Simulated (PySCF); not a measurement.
# BeAs (quartet): the SCF solver's settings

Do solver options change the result for BeAs (quartet), or only the number of cycles?

The runs use PySCF 2.14.0; method and basis as typed in the scripts.

2 further runs of the same task are left out: 2 that didn't finish.

## (1) The starting structure

BeAs (quartet): 2 atoms, charge 0, spin multiplicity 4.

Bond lengths: Be1–As2 2.135 Å.

## (2) Base script

input.py

```python
from pyscf import gto, scf, ci

mol = gto.M(
    atom='Be 0 0 0; As 0 0 2.135',
    basis='aug-cc-pvdz',
    charge=0,
    spin=3,
    verbose=4,
)
mf = scf.UHF(mol)
mf.kernel()
ci.CISD(mf, frozen=9).kernel()
mf.dip_moment()
print('orbital energies (hartree):', [e[max(0, n-3):n+3].round(4) for e, n in zip(mf.mo_energy, mol.nelec)])
```

The run is started by

```bash
> OMP_NUM_THREADS=1 python input.py
```

The log of this run is left out.

Base result: E(SCF) = -2248.770610 Eh, 11 cycles, E(CISD) − E(SCF) = -0.12125 Eh, ⟨S²⟩ = 3.763, μ = 0.62 D (of the SCF density).

The bond length is a typed value, not an optimised one. The quartet is typed in the script; nothing here shows that it is the ground state.

## (3) Level shift 0.5 hartree

Edit 1 changes level shift: none → 0.5 hartree.

input.py: that of step 2 with these lines changed.

```diff
@@ -10,2 +10,3 @@
 mf = scf.UHF(mol)
+mf.level_shift = 0.5
 mf.kernel()
```

The run is started by

```bash
> OMP_NUM_THREADS=1 python input.py
```

Standard output:

```text
PySCF version 2.14.0

[INPUT] verbose = 4
[INPUT] num. atoms = 2
[INPUT] num. electrons = 37
[INPUT] charge = 0
[INPUT] spin (= nelec alpha-beta = 2S) = 3
[INPUT] symmetry False subgroup None
[INPUT] Mole.unit = angstrom
[INPUT] Symbol           X                Y                Z      unit          X                Y                Z       unit  Magmom
[INPUT]  1 Be     0.000000000000   0.000000000000   0.000000000000 AA    0.000000000000   0.000000000000   0.000000000000 Bohr   0.0
[INPUT]  2 As     0.000000000000   0.000000000000   2.135000000000 AA    0.000000000000   0.000000000000   4.034565275946 Bohr   0.0

nuclear repulsion = 32.7172795510258
number of shells = 17
number of NR pGTOs = 121
number of NR cGTOs = 59
basis = aug-cc-pvdz
ecp = {}

******** <class 'pyscf.scf.uhf.UHF'> ********
method = UHF
initial guess = minao
damping factor = 0
level_shift factor = 0.5
DIIS = <class 'pyscf.scf.diis.CDIIS'>
diis_start_cycle = 1
diis_space = 8
diis_damp = 0
SCF conv_tol = 1e-09
SCF conv_tol_grad = None
SCF max_cycles = 50
direct_scf = True
direct_scf_tol = 1e-13
number electrons alpha = 20  beta = 17
Set gradient conv threshold to 3.16228e-05
init E= -2248.01865289495
[... the frontier-level lines of each cycle are left out ...]

cycle= 1 E= -2248.70768281891  delta_E= -0.689  |g|= 0.144  |ddm|= 0.938
cycle= 2 E= -2248.73284324958  delta_E= -0.0252  |g|= 0.0829  |ddm|= 0.162
cycle= 3 E= -2248.74566536824  delta_E= -0.0128  |g|= 0.0612  |ddm|= 0.127
cycle= 4 E= -2248.75587234765  delta_E= -0.0102  |g|= 0.0454  |ddm|= 0.124
cycle= 5 E= -2248.7631359853  delta_E= -0.00726  |g|= 0.0325  |ddm|= 0.111
cycle= 6 E= -2248.76719224242  delta_E= -0.00406  |g|= 0.0226  |ddm|= 0.0838
cycle= 7 E= -2248.76932499173  delta_E= -0.00213  |g|= 0.0148  |ddm|= 0.0677
cycle= 8 E= -2248.77013178261  delta_E= -0.000807  |g|= 0.00997  |ddm|= 0.0423
cycle= 9 E= -2248.77043880266  delta_E= -0.000307  |g|= 0.00599  |ddm|= 0.0244
cycle= 10 E= -2248.77054910915  delta_E= -0.00011  |g|= 0.00372  |ddm|= 0.0134
cycle= 11 E= -2248.77058790334  delta_E= -3.88e-05  |g|= 0.00222  |ddm|= 0.00731
cycle= 12 E= -2248.77060213826  delta_E= -1.42e-05  |g|= 0.00133  |ddm|= 0.00458
cycle= 13 E= -2248.77060707055  delta_E= -4.93e-06  |g|= 0.000776  |ddm|= 0.00283
cycle= 14 E= -2248.77060872415  delta_E= -1.65e-06  |g|= 0.000454  |ddm|= 0.00161
cycle= 15 E= -2248.77060927733  delta_E= -5.53e-07  |g|= 0.000262  |ddm|= 0.000925
cycle= 16 E= -2248.77060946099  delta_E= -1.84e-07  |g|= 0.000152  |ddm|= 0.000552
cycle= 17 E= -2248.77060952273  delta_E= -6.17e-08  |g|= 8.86e-05  |ddm|= 0.000347
cycle= 18 E= -2248.77060954352  delta_E= -2.08e-08  |g|= 5.16e-05  |ddm|= 0.000216
cycle= 19 E= -2248.77060955061  delta_E= -7.09e-09  |g|= 3.02e-05  |ddm|= 0.000134
cycle= 20 E= -2248.77060955311  delta_E= -2.5e-09  |g|= 1.78e-05  |ddm|= 8.51e-05
cycle= 21 E= -2248.770609554  delta_E= -8.94e-10  |g|= 1.07e-05  |ddm|= 5.52e-05
Extra cycle  E= -2248.77060955442  delta_E= -4.21e-10  |g|= 4.25e-06  |ddm|= 7.33e-05
converged SCF energy = -2248.77060955442  <S^2> = 3.7633123  2S+1 = 4.0066506

******** <class 'pyscf.ci.ucisd.UCISD'> ********
CISD nocc = (np.int64(11), np.int64(8)), nmo = (50, 50)
frozen orbitals 9
max_cycle = 50
direct = 0
conv_tol = 1e-09
max_cycle = 50
max_space = 12
lindep = 0
nroots = 1
Init t2, MP2 energy = -0.106239566602496
UCISD converged
E(UCISD) = -2248.891855743414  E_corr = -0.1212461889929752
Dipole moment(X, Y, Z, Debye): -0.00000, -0.00000, -0.62313
orbital energies (hartree): [array([-0.3633, -0.3633, -0.3004,  0.0178,  0.0178,  0.0222]), array([-2.1082e+00, -6.4100e-01, -3.5260e-01,  1.1000e-03,  1.1000e-03,
        1.5800e-02])]
```

Run time: 7.6 s. Hardware: 1 thread of Arm Neoverse N1, shared host.

Outcome: E(SCF) = -2248.770610 Eh (no change), 21 cycles, E(CISD) − E(SCF) = -0.12125 Eh, ⟨S²⟩ = 3.763, μ = 0.62 D (of the SCF density).

## (4) Damping 0.5

Edit 2 changes damping: none → 0.5.

input.py: that of step 2 with these lines changed.

```diff
@@ -10,2 +10,4 @@
 mf = scf.UHF(mol)
+mf.damp = 0.5
+mf.diis_start_cycle = 8
 mf.kernel()
```

The run is started by

```bash
> OMP_NUM_THREADS=1 python input.py
```

Standard output:

```text
PySCF version 2.14.0

[INPUT] verbose = 4
[INPUT] num. atoms = 2
[INPUT] num. electrons = 37
[INPUT] charge = 0
[INPUT] spin (= nelec alpha-beta = 2S) = 3
[INPUT] symmetry False subgroup None
[INPUT] Mole.unit = angstrom
[INPUT] Symbol           X                Y                Z      unit          X                Y                Z       unit  Magmom
[INPUT]  1 Be     0.000000000000   0.000000000000   0.000000000000 AA    0.000000000000   0.000000000000   0.000000000000 Bohr   0.0
[INPUT]  2 As     0.000000000000   0.000000000000   2.135000000000 AA    0.000000000000   0.000000000000   4.034565275946 Bohr   0.0

nuclear repulsion = 32.7172795510258
number of shells = 17
number of NR pGTOs = 121
number of NR cGTOs = 59
basis = aug-cc-pvdz
ecp = {}

******** <class 'pyscf.scf.uhf.UHF'> ********
method = UHF
initial guess = minao
damping factor = 0.5
level_shift factor = 0
DIIS = <class 'pyscf.scf.diis.CDIIS'>
diis_start_cycle = 8
diis_space = 8
diis_damp = 0
SCF conv_tol = 1e-09
SCF conv_tol_grad = None
SCF max_cycles = 50
direct_scf = True
direct_scf_tol = 1e-13
number electrons alpha = 20  beta = 17
Set gradient conv threshold to 3.16228e-05
init E= -2248.01865289495
[... the frontier-level lines of each cycle are left out ...]

cycle= 1 E= -2248.72580880579  delta_E= -0.707  |g|= 0.121  |ddm|= 0.929
cycle= 2 E= -2248.74635489223  delta_E= -0.0205  |g|= 0.0787  |ddm|= 0.166
cycle= 3 E= -2248.7555315555  delta_E= -0.00918  |g|= 0.0595  |ddm|= 0.0917
cycle= 4 E= -2248.76092186378  delta_E= -0.00539  |g|= 0.0465  |ddm|= 0.0662
cycle= 5 E= -2248.76430146802  delta_E= -0.00338  |g|= 0.0368  |ddm|= 0.0503
cycle= 6 E= -2248.76646534835  delta_E= -0.00216  |g|= 0.0294  |ddm|= 0.0389
cycle= 7 E= -2248.76786501371  delta_E= -0.0014  |g|= 0.0236  |ddm|= 0.0304
cycle= 8 E= -2248.76948199859  delta_E= -0.00162  |g|= 0.0146  |ddm|= 0.0476
cycle= 9 E= -2248.77012252149  delta_E= -0.000641  |g|= 0.00938  |ddm|= 0.0294
cycle= 10 E= -2248.77057790753  delta_E= -0.000455  |g|= 0.00277  |ddm|= 0.0473
cycle= 11 E= -2248.77060747749  delta_E= -2.96e-05  |g|= 0.000782  |ddm|= 0.0157
cycle= 12 E= -2248.77060938288  delta_E= -1.91e-06  |g|= 0.000234  |ddm|= 0.00316
cycle= 13 E= -2248.77060952673  delta_E= -1.44e-07  |g|= 0.000103  |ddm|= 0.00126
cycle= 14 E= -2248.77060955251  delta_E= -2.58e-08  |g|= 2.67e-05  |ddm|= 0.000341
cycle= 15 E= -2248.77060955438  delta_E= -1.87e-09  |g|= 6.79e-06  |ddm|= 0.00012
cycle= 16 E= -2248.7706095545  delta_E= -1.26e-10  |g|= 1.97e-06  |ddm|= 2.74e-05
Extra cycle  E= -2248.77060955451  delta_E= -1.18e-11  |g|= 1.14e-06  |ddm|= 4.35e-06
converged SCF energy = -2248.77060955451  <S^2> = 3.7633112  2S+1 = 4.00665

******** <class 'pyscf.ci.ucisd.UCISD'> ********
CISD nocc = (np.int64(11), np.int64(8)), nmo = (50, 50)
frozen orbitals 9
max_cycle = 50
direct = 0
conv_tol = 1e-09
max_cycle = 50
max_space = 12
lindep = 0
nroots = 1
Init t2, MP2 energy = -0.106239212641974
UCISD converged
E(UCISD) = -2248.891855591648  E_corr = -0.1212460371337468
Dipole moment(X, Y, Z, Debye): -0.00000, -0.00000, -0.62319
orbital energies (hartree): [array([-0.3633, -0.3633, -0.3004,  0.0178,  0.0178,  0.0222]), array([-2.1082e+00, -6.4100e-01, -3.5260e-01,  1.1000e-03,  1.1000e-03,
        1.5800e-02])]
```

Wall time 7.3 s (1 thread of Arm Neoverse N1, shared host); peak memory 0.35 GiB.

Outcome: E(SCF) = -2248.770610 Eh (no change), 16 cycles, E(CISD) − E(SCF) = -0.12125 Eh, ⟨S²⟩ = 3.763, μ = 0.62 D (of the SCF density).

The script also starts DIIS later, which adds to the count of cycles.

## (5) Initial guess mod_huckel

Edit 3 changes initial guess: minao → mod_huckel.

input.py: that of step 2 with these lines changed.

```diff
@@ -10,2 +10,3 @@
 mf = scf.UHF(mol)
+mf.init_guess = 'mod_huckel'
 mf.kernel()
```

The run is started by

```bash
> OMP_NUM_THREADS=1 python input.py
```

Standard output:

```text
PySCF version 2.14.0

[INPUT] verbose = 4
[INPUT] num. atoms = 2
[INPUT] num. electrons = 37
[INPUT] charge = 0
[INPUT] spin (= nelec alpha-beta = 2S) = 3
[INPUT] symmetry False subgroup None
[INPUT] Mole.unit = angstrom
[INPUT] Symbol           X                Y                Z      unit          X                Y                Z       unit  Magmom
[INPUT]  1 Be     0.000000000000   0.000000000000   0.000000000000 AA    0.000000000000   0.000000000000   0.000000000000 Bohr   0.0
[INPUT]  2 As     0.000000000000   0.000000000000   2.135000000000 AA    0.000000000000   0.000000000000   4.034565275946 Bohr   0.0

nuclear repulsion = 32.7172795510258
number of shells = 17
number of NR pGTOs = 121
number of NR cGTOs = 59
basis = aug-cc-pvdz
ecp = {}

******** <class 'pyscf.scf.uhf.UHF'> ********
method = UHF
initial guess = mod_huckel
damping factor = 0
level_shift factor = 0
DIIS = <class 'pyscf.scf.diis.CDIIS'>
diis_start_cycle = 1
diis_space = 8
diis_damp = 0
SCF conv_tol = 1e-09
SCF conv_tol_grad = None
SCF max_cycles = 50
direct_scf = True
direct_scf_tol = 1e-13
number electrons alpha = 20  beta = 17
Set gradient conv threshold to 3.16228e-05
Initial guess from on-the-fly Huckel, doi:10.1021/acs.jctc.8b01089,
employing the updated GWH rule from doi:10.1021/ja00480a005.
Spherically averaged atomic HF for {'Be', 'As'}

******** <class 'pyscf.scf.atom_hf.AtomSphAverageRHF'> ********
method = AtomSphAverageRHF
initial guess = minao
damping factor = 0
level_shift factor = 0
DIIS = <class 'pyscf.scf.diis.CDIIS'>
diis_start_cycle = 1
diis_space = 8
diis_damp = 0
SCF conv_tol = 1e-09
SCF conv_tol_grad = None
SCF max_cycles = 50
direct_scf = True
direct_scf_tol = 1e-13
atom = Be
Set gradient conv threshold to 3.16228e-05
Initial guess from minao.
init E= -14.5701492527346
cycle= 1 E= -14.5722358061685  delta_E= -0.00209  |g|=    0  |ddm|= 0.164
cycle= 2 E= -14.5723678205393  delta_E= -0.000132  |g|=    0  |ddm|= 0.0356
cycle= 3 E= -14.5723790481699  delta_E= -1.12e-05  |g|=    0  |ddm|= 0.0125
cycle= 4 E= -14.5723791493367  delta_E= -1.01e-07  |g|=    0  |ddm|= 0.0025
cycle= 5 E= -14.5723791493489  delta_E= -1.22e-11  |g|=    0  |ddm|= 1.63e-05
Extra cycle  E= -14.5723791493489  delta_E= -5.15e-14  |g|=    0  |ddm|= 6.11e-07
Atomic HF for atom  Be  converged. SCF energy = -14.5723791493489

******** <class 'pyscf.scf.atom_hf.AtomSphAverageRHF'> ********
method = AtomSphAverageRHF
initial guess = minao
damping factor = 0
level_shift factor = 0
DIIS = <class 'pyscf.scf.diis.CDIIS'>
diis_start_cycle = 1
diis_space = 8
diis_damp = 0
SCF conv_tol = 1e-09
SCF conv_tol_grad = None
SCF max_cycles = 50
direct_scf = True
direct_scf_tol = 1e-13
atom = As
Set gradient conv threshold to 3.16228e-05
Initial guess from minao.
init E= -2233.10328056306
cycle= 1 E= -2233.85311155076  delta_E= -0.75  |g|=    0  |ddm|= 0.249
cycle= 2 E= -2233.85342050661  delta_E= -0.000309  |g|=    0  |ddm|= 0.0526
cycle= 3 E= -2233.85344795062  delta_E= -2.74e-05  |g|=    0  |ddm|= 0.0107
cycle= 4 E= -2233.85344848073  delta_E= -5.3e-07  |g|=    0  |ddm|= 0.00208
cycle= 5 E= -2233.85344849268  delta_E= -1.19e-08  |g|=    0  |ddm|= 0.000397
cycle= 6 E= -2233.85344849275  delta_E= -6.82e-11  |g|=    0  |ddm|= 2.43e-05
Extra cycle  E= -2233.85344849275  delta_E= -2.27e-12  |g|=    0  |ddm|= 1.77e-06
Atomic HF for atom  As  converged. SCF energy = -2233.85344849275

init E= -2248.62172557578
[... the frontier-level lines of each cycle are left out ...]
cycle= 1 E= -2248.73819957846  delta_E= -0.116  |g|= 0.0945  |ddm|= 0.78
cycle= 2 E= -2248.75762579756  delta_E= -0.0194  |g|= 0.05  |ddm|= 0.287
cycle= 3 E= -2248.76620928198  delta_E= -0.00858  |g|= 0.0279  |ddm|= 0.172
cycle= 4 E= -2248.76990304983  delta_E= -0.00369  |g|= 0.0114  |ddm|= 0.129
cycle= 5 E= -2248.77046334076  delta_E= -0.00056  |g|= 0.00542  |ddm|= 0.0459
cycle= 6 E= -2248.77059865606  delta_E= -0.000135  |g|= 0.00176  |ddm|= 0.0302
cycle= 7 E= -2248.7706089559  delta_E= -1.03e-05  |g|= 0.000435  |ddm|= 0.00876
cycle= 8 E= -2248.77060951481  delta_E= -5.59e-07  |g|= 0.000102  |ddm|= 0.00242
cycle= 9 E= -2248.77060955159  delta_E= -3.68e-08  |g|= 3.44e-05  |ddm|= 0.000676
cycle= 10 E= -2248.77060955421  delta_E= -2.62e-09  |g|= 1.07e-05  |ddm|= 0.000161
cycle= 11 E= -2248.7706095545  delta_E= -2.9e-10  |g|= 2.39e-06  |ddm|= 3.88e-05
Extra cycle  E= -2248.77060955451  delta_E= -1.55e-11  |g|= 1.31e-06  |ddm|= 5.08e-06
converged SCF energy = -2248.77060955451  <S^2> = 3.7633112  2S+1 = 4.0066501

******** <class 'pyscf.ci.ucisd.UCISD'> ********
CISD nocc = (np.int64(11), np.int64(8)), nmo = (50, 50)
frozen orbitals 9
max_cycle = 50
direct = 0
conv_tol = 1e-09
max_cycle = 50
max_space = 12
lindep = 0
nroots = 1
Init t2, MP2 energy = -0.106239236140908
UCISD converged
E(UCISD) = -2248.891855604405  E_corr = -0.121246049892369
Dipole moment(X, Y, Z, Debye): -0.00000, -0.00000, -0.62320
orbital energies (hartree): [array([-0.3633, -0.3633, -0.3004,  0.0178,  0.0178,  0.0222]), array([-2.1082e+00, -6.4100e-01, -3.5260e-01,  1.1000e-03,  1.1000e-03,
        1.5800e-02])]
```

Wall time 7.4 s (1 thread of Arm Neoverse N1, shared host).

Result: E(SCF) = -2248.770610 Eh (no change), 11 cycles, E(CISD) − E(SCF) = -0.12125 Eh, ⟨S²⟩ = 3.763, μ = 0.62 D (of the SCF density).

## (6) Comparison

```csv
run,E(SCF) (hartree),from base (eV),cycles,"gap, α spin (eV)",SCF dipole (D),after the SCF
base,-2248.770610,0,11,8.66,0.62,"CISD correlation -3.299 eV, core frozen"
level shift 0.5 hartree,-2248.770610,0.0000,21,8.66,0.62,"CISD correlation -3.299 eV, core frozen"
damping 0.5,-2248.770610,0.0000,16,8.66,0.62,"CISD correlation -3.299 eV, core frozen"
initial guess mod_huckel,-2248.770610,0.0000,11,8.66,0.62,"CISD correlation -3.299 eV, core frozen"
```

Wall time on 1 thread of Arm Neoverse N1, shared host, start-up included: base 7.4 s; level shift 0.5 hartree 7.6 s; damping 0.5 7.3 s; initial guess mod_huckel 7.4 s.

Distance from each run's final energy (log10 hartree) by cycle:

```csv
run,cycle 1,cycle 2,cycle 3,cycle 5,cycle 8,cycle 12
base,-1.3,-1.8,-2.2,-3.6,-6.9,done
level shift 0.5 hartree,-1.2,-1.4,-1.6,-2.1,-3.3,-5.1
damping 0.5,-1.3,-1.6,-1.8,-2.2,-2.9,-6.8
initial guess mod_huckel,-1.5,-1.9,-2.4,-3.8,-7.4,done
```

What this shows: The SCF energy stays the same, to the digits that matter, with level shift 0.5 hartree or damping 0.5 or initial guess mod_huckel. The base needs 11 cycles and the run with level shift 0.5 hartree needs 21.
